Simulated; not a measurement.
# Br2GaHS: a short trajectory

What does Br2GaHS do in its first 10 fs with a Nosé-Hoover thermostat, with the temperature set to 500 K?

Computed with an electronic-structure code, Gaussian basis. Level: r2SCAN/def2-SVP.

**1. The geometry**

The structure was relaxed beforehand with PBE0-D4 in a triple-zeta def2 set.

SMILES `[SH][Ga]([Br])[Br]`, 5 atoms, charge 0, spin multiplicity 1.

Atoms are counted from 1 here; the program's logs count them from 0.

Bond lengths: S1–Ga2 2.179 Å, S1–H5 1.345 Å, Ga2–Br3 2.267 Å, Ga2–Br4 2.273 Å. Angles: Ga2–S1–H5 92.5°, S1–Ga2–Br3 119.7°, S1–Ga2–Br4 121.2°, Br3–Ga2–Br4 119.1°.

Coordinates:

```
S     0.1521    1.6562    0.5737
Ga    0.2553   -0.4483    0.0185
Br    1.9911   -1.7159    0.7400
Br   -1.3496   -1.4042   -1.2761
H    -0.9988    1.8384   -0.0975
```

**2. Dynamics**

Input file in.yaml:

```yaml
crystal:
  periodic: [false, false, false]
  atoms:
    - {symbol: S, position_ang: [0.152123, 1.656237, 0.573657]}
    - {symbol: Ga, position_ang: [0.255288, -0.448257, 0.018472]}
    - {symbol: Br, position_ang: [1.991059, -1.715872, 0.740028]}
    - {symbol: Br, position_ang: [-1.349645, -1.404223, -1.276103]}
    - {symbol: H, position_ang: [-0.998824, 1.838414, -0.097453]}
basis:
  gaussian: {orbitals: def2-SVP}
hamiltonian: {xc: {name: r2SCAN}}
md: {timestep: 0.5 fs, n_steps: 20, ensemble: nvt_nose_hoover, temperature: 500, initial_velocities: maxwell_boltzmann, seed: 424}
```

Run with:

```console
dft run in.yaml --threads 4 --pin off --events-out ev --progress --plain --max-ram 10444MiB
```

What it wrote:

```text
Functional definition: r2SCAN
  name "r2SCAN"
  cite "Furness, Kaplan, Ning, Perdew & Sun, J. Phys. Chem. Lett. 11, 8208 (2020) doi:10.1021/acs.jpclett.0c02405"
  cite "Furness, Kaplan, Ning, Perdew & Sun, J. Phys. Chem. Lett. 11, 9248 (2020) doi:10.1021/acs.jpclett.0c03077"
  parent r2scan
  parameter k0 = 0.174
  parameter k1 = 0.065
  parameter a1 = 4.9479
  exchange = r2scan_x(k0 = k0, k1 = k1, a1 = a1)
  correlation = r2scan_c
1308 factors; their error is unknown
mean field evaluation 1: about -203297.2324 eV, gradient 2.8e1 eV
mean field evaluation 2: about -203295.1147 eV, gradient 4.4e1 eV
mean field evaluation 4: about -203298.5223 eV, gradient 1.4e0 eV
mean field evaluation 8: about -203298.5179 eV, gradient 1.2e-2 eV
mean field evaluation 16: about -203298.3772 eV, gradient 8.8e-5 eV
mean field -203298.37717129 eV, -7471.0775604554 hartree, gradient 8.8e-5 eV, S^2 0.000000; 0 other end points of the search recorded, 0 dependent functions left out
the calculation of the forces begins
reference -203298.37718021 eV, -7471.0775607833 hartree; 59, 59 occupied and 60, 60 virtual orbitals, 1308 factors
md step     0: t =     0.00 fs  T =   500.0 K  F+E_penalty+E_count = -203298.37717129 eV  E_kin = 0.193890 eV  conserved = -203298.18328129 eV  (26 SCF iters)
these checks for a lower state are left out or cut short: starts, cluster_reference, orbital_swaps, neighbouring_geometries, increment
1308 factors; their error is unknown
mean field -203298.37787578 eV, -7471.0775863452 hartree, gradient 5.1e-5 eV, S^2 0.000000; 0 other end points of the search recorded, 0 dependent functions left out
the calculation of the forces begins
reference -203298.37788471 eV, -7471.0775866734 hartree; 59, 59 occupied and 60, 60 virtual orbitals, 1308 factors
md step     1: t =     0.50 fs  T =   501.8 K  F+E_penalty+E_count = -203298.37787578 eV  E_kin = 0.194579 eV  conserved = -203298.18329643 eV  (28 SCF iters)
these checks for a lower state are left out or cut short: starts, cluster_reference, orbital_swaps, neighbouring_geometries, increment
1308 factors; their error is unknown
mean field -203298.37756740 eV, -7471.0775750123 hartree, gradient 5.1e-5 eV, S^2 0.000000; 0 other end points of the search recorded, 0 dependent functions left out
the calculation of the forces begins
reference -203298.37757634 eV, -7471.0775753407 hartree; 59, 59 occupied and 60, 60 virtual orbitals, 1308 factors
md step     2: t =     1.00 fs  T =   501.0 K  F+E_penalty+E_count = -203298.37756740 eV  E_kin = 0.194264 eV  conserved = -203298.18330361 eV  (28 SCF iters)
these checks for a lower state are left out or cut short: starts, cluster_reference, orbital_swaps, neighbouring_geometries, increment
1308 factors; their error is unknown
mean field -203298.37614521 eV, -7471.0775227478 hartree, gradient 5.0e-5 eV, S^2 0.000000; 0 other end points of the search recorded, 0 dependent functions left out
the calculation of the forces begins
reference -203298.37615416 eV, -7471.0775230766 hartree; 59, 59 occupied and 60, 60 virtual orbitals, 1308 factors
md step     3: t =     1.50 fs  T =   497.3 K  F+E_penalty+E_count = -203298.37614521 eV  E_kin = 0.192844 eV  conserved = -203298.18330118 eV  (27 SCF iters)
these checks for a lower state are left out or cut short: starts, cluster_reference, orbital_swaps, neighbouring_geometries, increment
1308 factors; their error is unknown
mean field evaluation 32: about -203298.5236 eV, gradient 4.5e-1 eV
mean field -203298.37365776 eV, -7471.0774313358 hartree, gradient 5.0e-5 eV, S^2 0.000000; 0 other end points of the search recorded, 0 dependent functions left out
the calculation of the forces begins
reference -203298.37366672 eV, -7471.0774316649 hartree; 59, 59 occupied and 60, 60 virtual orbitals, 1308 factors
md step     4: t =     2.00 fs  T =   490.9 K  F+E_penalty+E_count = -203298.37365776 eV  E_kin = 0.190368 eV  conserved = -203298.18328991 eV  (28 SCF iters)
these checks for a lower state are left out or cut short: starts, cluster_reference, orbital_swaps, neighbouring_geometries, increment
1308 factors; their error is unknown
mean field -203298.37029205 eV, -7471.0773076482 hartree, gradient 5.0e-5 eV, S^2 0.000000; 0 other end points of the search recorded, 0 dependent functions left out
the calculation of the forces begins
reference -203298.37030101 eV, -7471.0773079776 hartree; 59, 59 occupied and 60, 60 virtual orbitals, 1308 factors
md step     5: t =     2.50 fs  T =   482.3 K  F+E_penalty+E_count = -203298.37029205 eV  E_kin = 0.187020 eV  conserved = -203298.18327210 eV  (28 SCF iters)
these checks for a lower state are left out or cut short: starts, cluster_reference, orbital_swaps, neighbouring_geometries, increment
1308 factors; their error is unknown
mean field -203298.36633290 eV, -7471.0771621522 hartree, gradient 4.9e-5 eV, S^2 0.000000; 0 other end points of the search recorded, 0 dependent functions left out
the calculation of the forces begins
reference -203298.36634188 eV, -7471.0771624819 hartree; 59, 59 occupied and 60, 60 virtual orbitals, 1308 factors
md step     6: t =     3.00 fs  T =   472.1 K  F+E_penalty+E_count = -203298.36633290 eV  E_kin = 0.183081 eV  conserved = -203298.18325223 eV  (27 SCF iters)
these checks for a lower state are left out or cut short: starts, cluster_reference, orbital_swaps, neighbouring_geometries, increment
1308 factors; their error is unknown
mean field -203298.36210077 eV, -7471.0770066243 hartree, gradient 4.9e-5 eV, S^2 0.000000; 0 other end points of the search recorded, 0 dependent functions left out
the calculation of the forces begins
reference -203298.36210975 eV, -7471.0770069543 hartree; 59, 59 occupied and 60, 60 virtual orbitals, 1308 factors
md step     7: t =     3.50 fs  T =   461.3 K  F+E_penalty+E_count = -203298.36210077 eV  E_kin = 0.178868 eV  conserved = -203298.18323418 eV  (28 SCF iters)
these checks for a lower state are left out or cut short: starts, cluster_reference, orbital_swaps, neighbouring_geometries, increment
1308 factors; their error is unknown
mean field -203298.35788863 eV, -7471.0768518309 hartree, gradient 4.9e-5 eV, S^2 0.000000; 0 other end points of the search recorded, 0 dependent functions left out
the calculation of the forces begins
reference -203298.35789762 eV, -7471.0768521611 hartree; 59, 59 occupied and 60, 60 virtual orbitals, 1308 factors
md step     8: t =     4.00 fs  T =   450.4 K  F+E_penalty+E_count = -203298.35788863 eV  E_kin = 0.174671 eV  conserved = -203298.18322113 eV  (28 SCF iters)
these checks for a lower state are left out or cut short: starts, cluster_reference, orbital_swaps, neighbouring_geometries, increment
1308 factors; their error is unknown
mean field -203298.35390825 eV, -7471.0767055544 hartree, gradient 4.9e-5 eV, S^2 0.000000; 0 other end points of the search recorded, 0 dependent functions left out
the calculation of the forces begins
reference -203298.35391724 eV, -7471.0767058849 hartree; 59, 59 occupied and 60, 60 virtual orbitals, 1308 factors
md step     9: t =     4.50 fs  T =   440.2 K  F+E_penalty+E_count = -203298.35390825 eV  E_kin = 0.170698 eV  conserved = -203298.18321578 eV  (28 SCF iters)
these checks for a lower state are left out or cut short: starts, cluster_reference, orbital_swaps, neighbouring_geometries, increment
1308 factors; their error is unknown
mean field evaluation 64: about -203298.3502 eV, gradient 9.1e-2 eV
mean field -203298.35025243 eV, -7471.0765712058 hartree, gradient 4.8e-5 eV, S^2 0.000000; 0 other end points of the search recorded, 0 dependent functions left out
the calculation of the forces begins
reference -203298.35026143 eV, -7471.0765715365 hartree; 59, 59 occupied and 60, 60 virtual orbitals, 1308 factors
md step    10: t =     5.00 fs  T =   430.8 K  F+E_penalty+E_count = -203298.35025243 eV  E_kin = 0.167044 eV  conserved = -203298.18321786 eV  (28 SCF iters)
these checks for a lower state are left out or cut short: starts, cluster_reference, orbital_swaps, neighbouring_geometries, increment
1308 factors; their error is unknown
mean field -203298.34688680 eV, -7471.0764475211 hartree, gradient 4.8e-5 eV, S^2 0.000000; 0 other end points of the search recorded, 0 dependent functions left out
the calculation of the forces begins
reference -203298.34689580 eV, -7471.0764478519 hartree; 59, 59 occupied and 60, 60 virtual orbitals, 1308 factors
md step    11: t =     5.50 fs  T =   422.1 K  F+E_penalty+E_count = -203298.34688680 eV  E_kin = 0.163673 eV  conserved = -203298.18322712 eV  (28 SCF iters)
these checks for a lower state are left out or cut short: starts, cluster_reference, orbital_swaps, neighbouring_geometries, increment
1308 factors; their error is unknown
mean field -203298.34366266 eV, -7471.0763290362 hartree, gradient 4.8e-5 eV, S^2 0.000000; 0 other end points of the search recorded, 0 dependent functions left out
the calculation of the forces begins
reference -203298.34367167 eV, -7471.0763293671 hartree; 59, 59 occupied and 60, 60 virtual orbitals, 1308 factors
md step    12: t =     6.00 fs  T =   413.7 K  F+E_penalty+E_count = -203298.34366266 eV  E_kin = 0.160441 eV  conserved = -203298.18324154 eV  (27 SCF iters)
these checks for a lower state are left out or cut short: starts, cluster_reference, orbital_swaps, neighbouring_geometries, increment
1308 factors; their error is unknown
mean field -203298.34035523 eV, -7471.0762074905 hartree, gradient 4.8e-5 eV, S^2 0.000000; 0 other end points of the search recorded, 0 dependent functions left out
the calculation of the forces begins
reference -203298.34036424 eV, -7471.0762078215 hartree; 59, 59 occupied and 60, 60 virtual orbitals, 1308 factors
md step    13: t =     6.50 fs  T =   405.2 K  F+E_penalty+E_count = -203298.34035523 eV  E_kin = 0.157125 eV  conserved = -203298.18325655 eV  (27 SCF iters)
these checks for a lower state are left out or cut short: starts, cluster_reference, orbital_swaps, neighbouring_geometries, increment
1308 factors; their error is unknown
mean field -203298.33672428 eV, -7471.0760740553 hartree, gradient 4.8e-5 eV, S^2 0.000000; 0 other end points of the search recorded, 0 dependent functions left out
the calculation of the forces begins
reference -203298.33673329 eV, -7471.0760743865 hartree; 59, 59 occupied and 60, 60 virtual orbitals, 1308 factors
md step    14: t =     7.00 fs  T =   395.8 K  F+E_penalty+E_count = -203298.33672428 eV  E_kin = 0.153490 eV  conserved = -203298.18326850 eV  (28 SCF iters)
these checks for a lower state are left out or cut short: starts, cluster_reference, orbital_swaps, neighbouring_geometries, increment
1308 factors; their error is unknown
mean field -203298.33257867 eV, -7471.0759217071 hartree, gradient 4.8e-5 eV, S^2 0.000000; 0 other end points of the search recorded, 0 dependent functions left out
the calculation of the forces begins
reference -203298.33258768 eV, -7471.0759220383 hartree; 59, 59 occupied and 60, 60 virtual orbitals, 1308 factors
md step    15: t =     7.50 fs  T =   385.1 K  F+E_penalty+E_count = -203298.33257867 eV  E_kin = 0.149349 eV  conserved = -203298.18327356 eV  (29 SCF iters)
these checks for a lower state are left out or cut short: starts, cluster_reference, orbital_swaps, neighbouring_geometries, increment
1308 factors; their error is unknown
mean field evaluation 96: about -203298.3278 eV, gradient 4.8e-5 eV
mean field -203298.32783789 eV, -7471.0757474866 hartree, gradient 4.8e-5 eV, S^2 0.000000; 0 other end points of the search recorded, 0 dependent functions left out
the calculation of the forces begins
reference -203298.32784690 eV, -7471.0757478178 hartree; 59, 59 occupied and 60, 60 virtual orbitals, 1308 factors
md step    16: t =     8.00 fs  T =   373.0 K  F+E_penalty+E_count = -203298.32783789 eV  E_kin = 0.144624 eV  conserved = -203298.18326904 eV  (29 SCF iters)
these checks for a lower state are left out or cut short: starts, cluster_reference, orbital_swaps, neighbouring_geometries, increment
1308 factors; their error is unknown
mean field -203298.32257233 eV, -7471.0755539806 hartree, gradient 4.8e-5 eV, S^2 0.000000; 0 other end points of the search recorded, 0 dependent functions left out
the calculation of the forces begins
reference -203298.32258134 eV, -7471.0755543119 hartree; 59, 59 occupied and 60, 60 virtual orbitals, 1308 factors
md step    17: t =     8.50 fs  T =   359.4 K  F+E_penalty+E_count = -203298.32257233 eV  E_kin = 0.139385 eV  conserved = -203298.18325483 eV  (29 SCF iters)
these checks for a lower state are left out or cut short: starts, cluster_reference, orbital_swaps, neighbouring_geometries, increment
1308 factors; their error is unknown
mean field -203298.31700700 eV, -7471.0753494587 hartree, gradient 4.8e-5 eV, S^2 0.000000; 0 other end points of the search recorded, 0 dependent functions left out
the calculation of the forces begins
reference -203298.31701602 eV, -7471.0753497900 hartree; 59, 59 occupied and 60, 60 virtual orbitals, 1308 factors
1308 factors; their error is unknown
mean field -203298.31700700 eV, -7471.0753494587 hartree, gradient 4.8e-5 eV, S^2 0.000000; 1 other end points of the search recorded, 0 dependent functions left out
the calculation of the forces begins
reference -203298.31701602 eV, -7471.0753497900 hartree; 59, 59 occupied and 60, 60 virtual orbitals, 1308 factors
md step    18: t =     9.00 fs  T =   345.2 K  F+E_penalty+E_count = -203298.31700700 eV  E_kin = 0.133855 eV  conserved = -203298.18323340 eV  (28 SCF iters)
these checks for a lower state are left out or cut short: starts, cluster_reference, orbital_swaps, neighbouring_geometries, increment
1308 factors; their error is unknown
mean field evaluation 128: about -203298.3115 eV, gradient 2.3e-5 eV
mean field -203298.31148259 eV, -7471.0751464405 hartree, gradient 4.7e-5 eV, S^2 0.000000; 0 other end points of the search recorded, 0 dependent functions left out
the calculation of the forces begins
reference -203298.31149161 eV, -7471.0751467718 hartree; 59, 59 occupied and 60, 60 virtual orbitals, 1308 factors
md step    19: t =     9.50 fs  T =   331.0 K  F+E_penalty+E_count = -203298.31148259 eV  E_kin = 0.128371 eV  conserved = -203298.18320904 eV  (29 SCF iters)
these checks for a lower state are left out or cut short: starts, cluster_reference, orbital_swaps, neighbouring_geometries, increment
1308 factors; their error is unknown
mean field -203298.30638094 eV, -7471.0749589582 hartree, gradient 4.7e-5 eV, S^2 0.000000; 0 other end points of the search recorded, 0 dependent functions left out
the calculation of the forces begins
reference -203298.30638996 eV, -7471.0749592897 hartree; 59, 59 occupied and 60, 60 virtual orbitals, 1308 factors
1308 factors; their error is unknown
mean field -203298.30638094 eV, -7471.0749589582 hartree, gradient 4.7e-5 eV, S^2 0.000000; 1 other end points of the search recorded, 0 dependent functions left out
the calculation of the forces begins
reference -203298.30638996 eV, -7471.0749592897 hartree; 59, 59 occupied and 60, 60 virtual orbitals, 1308 factors
md step    20: t =    10.00 fs  T =   318.0 K  F+E_penalty+E_count = -203298.30638094 eV  E_kin = 0.123307 eV  conserved = -203298.18318824 eV  (29 SCF iters)
Total energy: -203298.30638996 eV, -7471.0749592897 hartree
Atom 0 at     0.116327     1.686004     0.552316 Å, force     0.783748    -0.186887     0.407046 eV/Å
Atom 1 at     0.244829    -0.454156     0.015167 Å, force     0.248233     0.165156     0.212829 eV/Å
Atom 2 at     2.023252    -1.738582     0.752758 Å, force    -0.461959     0.400392    -0.181177 eV/Å
Atom 3 at    -1.357517    -1.390691    -1.279018 Å, force    -0.121694    -0.137267    -0.103371 eV/Å
Atom 4 at    -1.064840     2.027272     0.031805 Å, force    -0.448328    -0.241394    -0.335327 eV/Å
Dipole moment:    -0.211849     0.198590    -0.052402 e Å
```

Run time: 32 s. Hardware: 4 threads of Intel Xeon Platinum 8559C, shared host; peak memory 0.25 GiB.

**3. The trajectory**

Step by step, with energies from the first frame:

```csv
time (fs),T (K),potential (meV),conserved (meV),Ga2–Br3 (Å)
0.0,500,0.0,0.00,2.267
0.5,502,-0.7,-0.01,2.270
1.0,501,-0.4,-0.02,2.272
1.5,497,1.0,-0.02,2.275
2.0,491,3.5,-0.01,2.277
2.5,482,6.9,0.01,2.279
3.0,472,10.8,0.03,2.282
3.5,461,15.1,0.05,2.284
4.0,450,19.3,0.06,2.287
4.5,440,23.3,0.07,2.289
5.0,431,26.9,0.06,2.291
5.5,422,30.3,0.05,2.294
6.0,414,33.5,0.04,2.296
6.5,405,36.8,0.02,2.299
7.0,396,40.4,0.01,2.301
7.5,385,44.6,0.01,2.303
8.0,373,49.3,0.01,2.305
8.5,359,54.6,0.03,2.308
9.0,345,60.2,0.05,2.310
9.5,331,65.7,0.07,2.312
10.0,318,70.8,0.09,2.314
```

Positions (Å) and forces (eV/Å) at 10.0 fs:

```xyz
5

S     0.116    1.686    0.552    0.784   -0.187    0.407
Ga    0.245   -0.454    0.015    0.248    0.165    0.213
Br    2.023   -1.739    0.753   -0.462    0.400   -0.181
Br   -1.358   -1.391   -1.279   -0.122   -0.137   -0.103
H    -1.065    2.027    0.032   -0.448   -0.241   -0.335
```

**4. Outcome**

| quantity | value |
| --- | --- |
| length | 20 steps of 0.5 fs |
| temperature, first and last frame | 500, 318 K |
| temperature, second half | mean 380 K, from 318 to 431 K |
| swing of the potential | 71 meV |
| largest change of the conserved energy | 0.09 meV |
| range of Ga2–Br3 | 2.267 to 2.314 Å |

From 500 K at the start the temperature swings between 318 and 502 K: with 5 atoms it has no steady value yet; energy flows between kinetic and potential parts, and any thermostat adds or takes heat. The conserved energy moves by 0.09 meV, 0.1 % of the potential's swing, so the step is short enough for this stretch. Ga2–Br3 swings most, by 0.05 Å; no bond breaks. A run of 10 fs gives no averages.
